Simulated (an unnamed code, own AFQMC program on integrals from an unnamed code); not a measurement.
# CH₂Ge (singlet): quantum Monte Carlo beside coupled cluster at distance Ge1–C2 = 2.801 Å, cc-pVDZ

How near does AFQMC come to the top of the ladder for CH₂Ge (singlet)?

Method: cc-pVDZ, frozen cores; program: unnamed code, Gaussian basis, and an in-house AFQMC program on its integrals; all values are calculated.

Plan: PBE (unrestricted); r2SCAN (unrestricted); PBE0 (unrestricted); B3LYP (unrestricted); wB97M-V (unrestricted); B2PLYP (unrestricted); CCSD(T) on RHF; CCSDT(Q) on RHF; Phaseless AFQMC, CISD trial on RHF; Phaseless AFQMC, single-determinant trial on RHF; UHF; CCSD(T) on UHF; CCSDT(Q) on UHF; Phaseless AFQMC, CISD trial on UHF; Phaseless AFQMC, single-determinant trial on UHF.

5 further runs of the same task are left out: 5 that didn't finish.

## (1) What is computed

The geometry derives from a PBE0/def2-TZVP stationary point (not a proven minimum). One bond is set to the value named and the two fragments are kept rigid. No spin-orbit coupling is included. The filled d shell of Ge may be among the frozen orbitals whatever the setting's name suggests; the logs give the count.

4 atoms, charge 0, spin multiplicity 1.

Atoms are counted from 1 here; the program's logs count them from 0.

Bond lengths: C2–H3 1.089 Å, C2–H4 1.089 Å. Angles: H3–C2–H4 113.7°.

## (2) PBE (unrestricted)

Contents of in.yaml:

```yaml
crystal:
  periodic: [false, false, false]
  atoms:
    - {symbol: Ge, position_ang: [0.000000, 0.000000, 0.467182]}
    - {symbol: C, position_ang: [0.000000, 0.000000, -2.333818]}
    - {symbol: H, position_ang: [0.000000, -0.912198, -2.929415]}
    - {symbol: H, position_ang: [0.000000, 0.912198, -2.929415]}
basis:
  gaussian: {orbitals: cc-pVDZ}
magnetization: {spin_polarized: true, initial_magnetization: 0}
hamiltonian: {xc: {name: PBE}}
output: {orbitals: {seedname: orbitals}}
```

Command:

```
$ dft run in.yaml --threads 1 --pin off --events-out ev --progress --plain --max-ram 1382MiB
```

The log of the run:

```text
Functional definition: PBE
  name "PBE"
  cite "Perdew, Burke & Ernzerhof, Phys. Rev. Lett. 77, 3865 (1996) doi:10.1103/PhysRevLett.77.3865"
  parent pbe
  parameter kappa = 0.804
  parameter beta = 0.06672455060314922
  exchange = pbe_x(kappa = kappa, mu = beta*pi^2/3)
  correlation = pbe_c(beta = beta)
671 factors; their error is unknown
mean field evaluation 1: about -57544.3631 eV, gradient 5.6e1 eV
mean field evaluation 2: about -57276.2155 eV, gradient 1.2e2 eV
mean field evaluation 4: about -57569.7918 eV, gradient 1.5e1 eV
mean field evaluation 8: about -57570.1968 eV, gradient 1.2e1 eV
mean field evaluation 16: about -57571.3907 eV, gradient 3.2e-6 eV
mean field evaluation 32: about -57571.7525 eV, gradient 1.8e-2 eV
mean field evaluation 64: about -57550.3625 eV, gradient 4.6e1 eV
mean field evaluation 96: about -57571.7512 eV, gradient 1.2e-5 eV
mean field evaluation 128: about -57571.2809 eV, gradient 2.8e0 eV
mean field evaluation 160: about -57571.7193 eV, gradient 1.8e-6 eV
mean field evaluation 192: about -57571.7330 eV, gradient 1.3e-1 eV
mean field -57571.75266190 eV, -2115.7228867893 hartree, gradient 6.0e-6 eV, S^2 0.999744; 16 other end points of the search recorded, 0 dependent functions left out
reference -57571.75269158 eV, -2115.7228878800 hartree; 20, 20 occupied and 31, 31 virtual orbitals, 671 factors
Total energy: -57571.75269158 eV, -2115.7228878800 hartree
```

Run time: 12 s. Hardware: 1 thread of Intel Xeon Platinum 8488C (Sapphire Rapids), shared host.

From the report: ⟨S²⟩ of the determinant 1.000 (pure singlet: 0.00). The determinant is far from a pure spin state, so its energy mixes those of several spin states (harmless only where they are near-degenerate, as at dissociation).

## (3) r2SCAN (unrestricted)

Changes to in.yaml since step 2:

```diff
@@ -10,3 +10,2 @@
 magnetization: {spin_polarized: true, initial_magnetization: 0}
-hamiltonian: {xc: {name: PBE}}
-output: {orbitals: {seedname: orbitals}}
+hamiltonian: {xc: {name: r2SCAN}}
```

The command is unchanged.

The log of the run, shortened:

```text
Functional definition: r2SCAN
  name "r2SCAN"
  cite "Furness, Kaplan, Ning, Perdew & Sun, J. Phys. Chem. Lett. 11, 8208 (2020) doi:10.1021/acs.jpclett.0c02405"
  cite "Furness, Kaplan, Ning, Perdew & Sun, J. Phys. Chem. Lett. 11, 9248 (2020) doi:10.1021/acs.jpclett.0c03077"
  parent r2scan
[...]
671 factors; their error is unknown
[...]
mean field -57580.74000285 eV, -2116.0531654774 hartree, gradient 8.5e-6 eV, S^2 1.104572; 17 other end points of the search recorded, 0 dependent functions left out
reference -57580.74001255 eV, -2116.0531658337 hartree; 20, 20 occupied and 31, 31 virtual orbitals, 671 factors
Total energy: -57580.74001255 eV, -2116.0531658337 hartree
```

Run time: 27 s. Hardware: 1 thread of Intel Xeon Platinum 8488C (Sapphire Rapids), shared host.

From the report: ⟨S²⟩ of the determinant 1.105 (pure singlet: 0.00). The determinant is far from a pure spin state, so its energy mixes those of several spin states (harmless only where they are near-degenerate, as at dissociation).

## (4) PBE0 (unrestricted)

Changes to in.yaml since step 3:

```diff
@@ -10,2 +10,3 @@
 magnetization: {spin_polarized: true, initial_magnetization: 0}
-hamiltonian: {xc: {name: r2SCAN}}
+hamiltonian: {xc: {name: PBE0}}
+output: {orbitals: {seedname: orbitals}}
```

Same command.

The log of the run, shortened:

```text
Functional definition: PBE0
  name "PBE0"
  cite "Adamo & Barone, J. Chem. Phys. 110, 6158 (1999) doi:10.1063/1.478522"
  cite "Perdew, Burke & Ernzerhof, Phys. Rev. Lett. 77, 3865 (1996) doi:10.1103/PhysRevLett.77.3865"
  parent pbe
[...]
548 factors; integrals over basis functions are off by at most 1.3e-3 eV
[...]
mean field -57573.19090827 eV, -2115.7757413683 hartree, gradient 5.5e-6 eV, S^2 1.069831; 13 other end points of the search recorded, 0 dependent functions left out
reference -57573.19093126 eV, -2115.7757422135 hartree; 20, 20 occupied and 31, 31 virtual orbitals, 548 factors
Total energy: -57573.19093126 eV, -2115.7757422135 hartree
```

It took 12 s on 1 thread of Intel Xeon Platinum 8488C (Sapphire Rapids), shared host.

From the report: ⟨S²⟩ of the determinant 1.070 (pure singlet: 0.00). The determinant is far from a pure spin state, so its energy mixes those of several spin states (harmless only where they are near-degenerate, as at dissociation).

## (5) B3LYP (unrestricted)

Changes to in.yaml since step 4:

```diff
@@ -10,3 +10,2 @@
 magnetization: {spin_polarized: true, initial_magnetization: 0}
-hamiltonian: {xc: {name: PBE0}}
-output: {orbitals: {seedname: orbitals}}
+hamiltonian: {xc: {name: B3LYP}}
```

The command is unchanged.

The log of the run, shortened:

```text
Functional definition: B3LYP
  name "B3LYP"
  cite "Stephens, Devlin, Chabalowski & Frisch, J. Phys. Chem. 98, 11623 (1994) doi:10.1021/j100096a001"
  cite "Becke, Phys. Rev. A 38, 3098 (1988) doi:10.1103/PhysRevA.38.3098"
  cite "Lee, Yang & Parr, Phys. Rev. B 37, 785 (1988) doi:10.1103/PhysRevB.37.785"
  cite "Vosko, Wilk & Nusair, Can. J. Phys. 58, 1200 (1980) doi:10.1139/p80-159"
[...]
548 factors; integrals over basis functions are off by at most 1.3e-3 eV
[...]
mean field -57583.17522160 eV, -2116.1426581156 hartree, gradient 6.5e-6 eV, S^2 1.051142; 18 other end points of the search recorded, 0 dependent functions left out
reference -57583.17541882 eV, -2116.1426653636 hartree; 20, 20 occupied and 31, 31 virtual orbitals, 548 factors
Total energy: -57583.17541882 eV, -2116.1426653636 hartree
```

It took 15 s on 1 thread of Intel Xeon Platinum 8488C (Sapphire Rapids), shared host.

From the report: ⟨S²⟩ of the determinant 1.051 (pure singlet: 0.00). The determinant is far from a pure spin state, so its energy mixes those of several spin states (harmless only where they are near-degenerate, as at dissociation).

## (6) wB97M-V (unrestricted)

Changes to in.yaml since step 5:

```diff
@@ -10,2 +10,3 @@
 magnetization: {spin_polarized: true, initial_magnetization: 0}
-hamiltonian: {xc: {name: B3LYP}}
+hamiltonian: {xc: {name: wB97M-V}}
+output: {orbitals: {seedname: orbitals}}
```

Launched as before.

The log of the run, shortened:

```text
Functional definition: wB97M-V
  name "wB97M-V"
  cite "Mardirossian & Head-Gordon, J. Chem. Phys. 144, 214110 (2016) doi:10.1063/1.4952647"
  cite "Becke, J. Chem. Phys. 107, 8554 (1997) doi:10.1063/1.475007"
  cite "Vydrov & Van Voorhis, J. Chem. Phys. 133, 244103 (2010) doi:10.1063/1.3521275"
  # Of w^i u^j: cxij and so on, Table III.
[...]
  gx(w, u) = 1 - cx + cx01*u + cx10*w
  gss(w, u) = css00 + css04*u^4 + css10*w + css20*w^2 + css43*w^4*u^3
  gos(w, u) = cos00 + cos10*w + (cos20 + cos21*u)*w^2 + (cos60 + cos61*u)*w^6
[...]
      + integral(e_c_pw_mod_opposite_spin*gos(b97_w_opposite, b97_u_opposite)) + vv10(b, c)
548 factors; integrals over basis functions are off by at most 1.3e-3 eV
161 factors; integrals over basis functions are off by at most 8.9e-6 eV
[...]
mean field -57577.80118646 eV, -2115.9451659672 hartree, gradient 1.2e-6 eV, S^2 1.053422; 11 other end points of the search recorded, 0 dependent functions left out
reference -57577.80121759 eV, -2115.9451671111 hartree; 20, 20 occupied and 31, 31 virtual orbitals, 548 factors
Total energy: -57577.80121759 eV, -2115.9451671111 hartree
```

It took 28 s on 1 thread of Intel Xeon Platinum 8488C (Sapphire Rapids), shared host.

From the report: ⟨S²⟩ of the determinant 1.053 (pure singlet: 0.00). The determinant is far from a pure spin state, so its energy mixes those of several spin states (harmless only where they are near-degenerate, as at dissociation).

## (7) B2PLYP (unrestricted)

Changes to in.yaml since step 6:

```diff
@@ -10,3 +10,3 @@
 magnetization: {spin_polarized: true, initial_magnetization: 0}
-hamiltonian: {xc: {name: wB97M-V}}
-output: {orbitals: {seedname: orbitals}}
+hamiltonian: {xc: {name: B2PLYP}}
+correlation: {electrons: outside_noble_gas}
```

Launched as before.

The log of the run, shortened:

```text
Functional definition: B2PLYP
  name "B2PLYP"
  cite "Grimme, J. Chem. Phys. 124, 034108 (2006) doi:10.1063/1.2148954"
  cite "Becke, Phys. Rev. A 38, 3098 (1988) doi:10.1103/PhysRevA.38.3098"
  cite "Lee, Yang & Parr, Phys. Rev. B 37, 785 (1988) doi:10.1103/PhysRevB.37.785"
[...]
548 factors; integrals over basis functions are off by at most 1.3e-3 eV
[...]
mean field -57567.56722897 eV, -2115.5690749661 hartree, gradient 3.0e-6 eV, S^2 1.240211; 11 other end points of the search recorded, 0 dependent functions left out
15 core orbitals not correlated: weight in the atoms' cores, before any rotation towards them, 1.000 or more for the frozen orbitals, at most 0.000 for the correlated occupied ones
reference -57567.56735549 eV, -2115.5690796157 hartree; 5, 5 occupied and 31, 31 virtual orbitals, 548 factors
second order -5.63909025 eV of doubles, -0.00000000 eV of singles
Total energy: -57569.08990986 eV, -2115.6250324566 hartree
```

Run time: 10 s. Hardware: 1 thread of Intel Xeon Platinum 8488C (Sapphire Rapids), shared host.

From the report: ⟨S²⟩ of the determinant 1.240 (pure singlet: 0.00). The determinant is far from a pure spin state, so its energy mixes those of several spin states (harmless only where they are near-degenerate, as at dissociation).

## (8) CCSD(T) on RHF

Changes to in.yaml since step 7:

```diff
@@ -9,4 +9,3 @@
   gaussian: {orbitals: cc-pVDZ}
-magnetization: {spin_polarized: true, initial_magnetization: 0}
-hamiltonian: {xc: {name: B2PLYP}}
-correlation: {electrons: outside_noble_gas}
+magnetization: {spin_polarized: false}
+correlation: {method: ccsd_t, electrons: outside_noble_gas, hamiltonian_folder: ham}
```

The command is unchanged.

The log of the run, shortened:

```text
Functional definition: HF
  name "HF"
  cite "Fock, Z. Phys. 61, 126 (1930) doi:10.1007/BF01340294"
  parent pbe
[...]
548 factors; integrals over basis functions are off by at most 1.3e-3 eV
[...]
mean field -57528.83594860 eV, -2114.1457266654 hartree, gradient 4.1e-6 eV, S^2 0.000000; 10 other end points of the search recorded, 0 dependent functions left out; unrestricted orbitals would lower it
[...]
determinant -57528.83594860 eV, -2114.1457266654 hartree, with singles and doubles -57535.85642618 eV, -2114.4037244579 hartree
determinant -57528.36991186 eV, -2114.1286001312 hartree, with singles and doubles -57534.11824589 eV, -2114.3398475106 hartree
determinant -57525.82137242 eV, -2114.0349430344 hartree, with singles and doubles -57531.56920185 eV, -2114.2461718699 hartree
unrestricted determinant -57531.05254669 eV, -2114.2271851428 hartree, S^2 1.5958
15 core orbitals not correlated: weight in the atoms' cores, before any rotation towards them, 1.000 or more for the frozen orbitals, at most 0.000 for the correlated occupied ones
reference -57528.83594860 eV, -2114.1457266654 hartree; 5, 5 occupied and 31, 31 virtual orbitals, 548 factors
second order -4.98559706 eV of doubles, -0.00000000 eV of singles
cycle   1  -7.05059846 eV  change   -3.0e-2 eV  update   3.8e-2
[...]
cycle  14  -7.08521915 eV  change    3.9e-6 eV  update   2.0e-6
perturbative correction -1.45669052 eV, -0.0535323893 hartree
WARN: the results are in doubt because among natural orbitals full CI differs from the method by +0.385 eV
Total energy: -57537.37785827 eV, -2114.4596360560 hartree
In doubt: among natural orbitals full CI differs from the method by +0.385 eV
```

Wall time 9 s (1 thread of Intel Xeon Platinum 8488C (Sapphire Rapids), shared host).

From the report: correlation -8.5419 eV; T1 0.212; largest double amplitude 0.45. Mind the lines of doubt at the end of the log.

This run also writes the integrals to the folder ham.

## (9) CCSDT(Q) on RHF

Changes to in.yaml since step 8:

```diff
@@ -10,2 +10,2 @@
 magnetization: {spin_polarized: false}
-correlation: {method: ccsd_t, electrons: outside_noble_gas, hamiltonian_folder: ham}
+correlation: {method: ccsdt_q, electrons: outside_noble_gas}
```

The command is unchanged.

The log of the run, shortened:

```text
Functional definition: HF
  name "HF"
  cite "Fock, Z. Phys. 61, 126 (1930) doi:10.1007/BF01340294"
  parent pbe
[...]
957 factors; integrals over basis functions are off by at most 1.9e-7 eV
[...]
mean field -57528.83596973 eV, -2114.1457274419 hartree, gradient 9.9e-6 eV, S^2 0.000000; 10 other end points of the search recorded, 0 dependent functions left out; unrestricted orbitals would lower it
[...]
determinant -57528.83596973 eV, -2114.1457274419 hartree, with singles and doubles -57535.85642827 eV, -2114.4037245346 hartree
determinant -57528.36993001 eV, -2114.1286007980 hartree, with singles and doubles -57534.11824058 eV, -2114.3398473153 hartree
determinant -57525.82138835 eV, -2114.0349436196 hartree, with singles and doubles -57531.56922461 eV, -2114.2461727060 hartree
unrestricted determinant -57531.05256460 eV, -2114.2271858011 hartree, S^2 1.5958
15 core orbitals not correlated: weight in the atoms' cores, before any rotation towards them, 1.000 or more for the frozen orbitals, at most 0.000 for the correlated occupied ones
reference -57528.83596973 eV, -2114.1457274419 hartree; 5, 5 occupied and 31, 31 virtual orbitals, 957 factors
second order -4.98560643 eV of doubles, -0.00000000 eV of singles
cycle   1  -5.66711252 eV  change   -6.8e-1 eV  update   2.0e-1
[...]
cycle   5  -7.83683391 eV  change    2.5e-7 eV  update   6.5e-8
perturbative correction -0.45817903 eV, -0.0168377688 hartree
WARN: these amplitudes may be one of several solutions (largest doubles amplitude 0.85, level shift 0.00 eV)
Total energy: -57537.13098267 eV, -2114.4505635451 hartree
```

Wall time 16 s (1 thread of Intel Xeon Platinum 8488C (Sapphire Rapids), shared host).

From the report: correlation -8.2950 eV; T1 0.244; largest double amplitude 0.85. The report flags that the cluster equations may have other roots.

## (10) Phaseless AFQMC, CISD trial on RHF

It reads the integrals that the CCSD(T) run on this determinant wrote.

Command:

```
$ afqmc ham --method phaseless --trial cisd --walkers 60 --populations 1 --least-time 40 --time-step 0.005 --steps-per-block 50 --equilibration-blocks 40 --max-blocks 300 --target-error 0.00076 --factor-cut 1e-05 --seed 5608 --release-times 0.24,0.51,0.99,1.62,2.4 --release-step 0.03 --release-every 4 --taylor-order 6
```

The log of the run:

```text
orbitals 36  electrons 5 5  factors 264 of 548
reference energy -2114.14572667 Eh
CCSD correlation -0.26037727 Eh in 17 cycles, weight of the determinant in the CISD state 0.3913
energy of the start -2114.406104 Eh
 block  time / (1/Eh)  mean weight  energy / Eh
     1     0.250  1.0013  -2114.403277
     2     0.500  1.0001  -2114.406227
     3     0.750  0.9997  -2114.410062
     4     1.000  0.9993  -2114.412860
     5     1.250  0.9994  -2114.415443
     6     1.500  0.9999  -2114.415885
     7     1.750  1.0002  -2114.417352
     8     2.000  0.9997  -2114.416766
     9     2.250  1.0006  -2114.418015
    10     2.500  0.9985  -2114.413796
    17     4.250  1.0017  -2114.420175
    25     6.250  1.0008  -2114.423178
    33     8.250  1.0004  -2114.412457
    41    10.250  0.9991  -2114.418377
    49    12.250  1.0003  -2114.416605
    57    14.250  1.0033  -2114.425635
    65    16.250  0.9997  -2114.424231
    73    18.250  0.9981  -2114.444134
    81    20.250  0.9993  -2114.458270
    89    22.250  0.9966  -2114.444348
    97    24.250  0.9996  -2114.446446
   105    26.250  0.9984  -2114.515532
   113    28.250  0.9977  -2114.429815
   121    30.250  0.9985  -2114.430100
   129    32.250  0.9994  -2114.434472
   137    34.250  0.9981  -2114.414850
   145    36.250  0.9999  -2114.416558
   153    38.250  0.9999  -2114.427988
   161    40.250  1.0005  -2114.447456
   169    42.250  1.0019  -2114.408793
   177    44.250  0.9949  -2114.463910
   185    46.250  1.0018  -2114.461282
   193    48.250  1.0015  -2114.417429
   201    50.250  1.0017  -2114.433332
   209    52.250  0.9986  -2114.434991
   217    54.250  1.0010  -2114.436527
   225    56.250  0.9981  -2114.424459
   233    58.250  0.9985  -2114.421337
   241    60.250  0.9995  -2114.435689
   249    62.250  0.9995  -2114.426936
   257    64.250  0.9996  -2114.417027
   265    66.250  0.9995  -2114.434339
   273    68.250  0.9993  -2114.441776
   281    70.250  1.0005  -2114.441195
   289    72.250  0.9992  -2114.447128
   297    74.250  0.9987  -2114.434057
   305    76.250  0.9986  -2114.427164
   313    78.250  0.9996  -2114.424141
   321    80.250  0.9987  -2114.441961
   329    82.250  1.0013  -2114.422353
   337    84.250  0.9994  -2114.430646
blocks merged  error / Eh  count
     1  0.000970  300
     2  0.001241  150
     4  0.001576  75
     8  0.001806  37
    16  0.001876  18
    32  0.002075  9
released: time / (1/Eh)  energy / Eh  error  mean overlap
  0.24  -2114.434025  0.001717  0.9968
  0.51  -2114.435050  0.001988  0.9935
  0.99  -2114.431725  0.001763  0.9908
  1.62  -2114.432879  0.002608  0.9827
  2.40  -2114.440122  0.004297  0.9361
energy -2114.433806 +/- 0.001876 Eh
```

Energy -57536.6750 ± 0.0510 eV. Caveats: constraint bias not in the error; error above the target; large difference.

## (11) Phaseless AFQMC, single-determinant trial on RHF

It reads the integrals that the CCSD(T) run on this determinant wrote.

Command:

```
$ afqmc ham --method phaseless --trial hf --walkers 120 --populations 1 --least-time 40 --time-step 0.005 --steps-per-block 20 --equilibration-blocks 160 --max-blocks 600 --target-error 0.00228 --factor-cut 1e-05 --seed 9373 --taylor-order 6
```

The log of the run:

```text
orbitals 36  electrons 5 5  factors 264 of 548
reference energy -2114.14572667 Eh
CCSD correlation -0.26037727 Eh in 17 cycles, weight of the determinant in the CISD state 0.3913
energy of the start -2114.145727 Eh
 block  time / (1/Eh)  mean weight  energy / Eh
     1     0.100  1.0003  -2114.184508
     2     0.200  1.0034  -2114.215687
     3     0.300  0.9999  -2114.236407
     4     0.400  1.0015  -2114.264246
     5     0.500  1.0020  -2114.285902
     6     0.600  1.0005  -2114.289479
     7     0.700  1.0010  -2114.310109
     8     0.800  1.0024  -2114.313664
     9     0.900  1.0009  -2114.326531
    10     1.000  1.0019  -2114.330992
    20     2.000  1.0003  -2114.375434
    39     3.900  1.0000  -2114.367594
    58     5.800  1.0022  -2114.394447
    77     7.700  1.0003  -2114.374814
    96     9.600  1.0002  -2114.362809
   115    11.500  1.0002  -2114.407689
   134    13.400  0.9994  -2114.415057
   153    15.300  0.9995  -2114.367998
   172    17.200  1.0027  -2114.438455
   191    19.100  1.0011  -2114.422188
   210    21.000  0.9997  -2114.403927
   229    22.900  0.9995  -2114.409866
   248    24.800  0.9986  -2114.401688
   267    26.700  1.0001  -2114.429231
   286    28.600  1.0003  -2114.392563
   305    30.500  1.0026  -2114.424933
   324    32.400  0.9984  -2114.423875
   343    34.300  0.9984  -2114.464350
   362    36.200  0.9993  -2114.409623
   381    38.100  1.0019  -2114.481632
   400    40.000  0.9982  -2114.427454
   419    41.900  0.9987  -2114.435435
   438    43.800  1.0009  -2114.401452
   457    45.700  1.0013  -2114.430216
   476    47.600  1.0003  -2114.463042
   495    49.500  1.0016  -2114.434714
   514    51.400  0.9979  -2114.393236
   533    53.300  0.9999  -2114.396333
   552    55.200  0.9992  -2114.395585
   571    57.100  0.9980  -2114.416815
   590    59.000  0.9973  -2114.387189
   609    60.900  0.9992  -2114.474899
   628    62.800  1.0000  -2114.418218
   647    64.700  0.9999  -2114.371133
   666    66.600  0.9976  -2114.399189
   685    68.500  0.9988  -2114.501037
   704    70.400  0.9981  -2114.396903
   723    72.300  1.0008  -2114.390410
   742    74.200  0.9997  -2114.386101
blocks merged  error / Eh  count
     1  0.001187  600
     2  0.001596  300
     4  0.002076  150
     8  0.002700  75
    16  0.003498  37
    32  0.003794  18
    64  0.004535  9
energy -2114.425216 +/- 0.003794 Eh
```

Energy -57536.4412 ± 0.1032 eV. Caveats: constraint bias not in the error; error above the target; large difference.

(Part 1 of 2 ends here.)
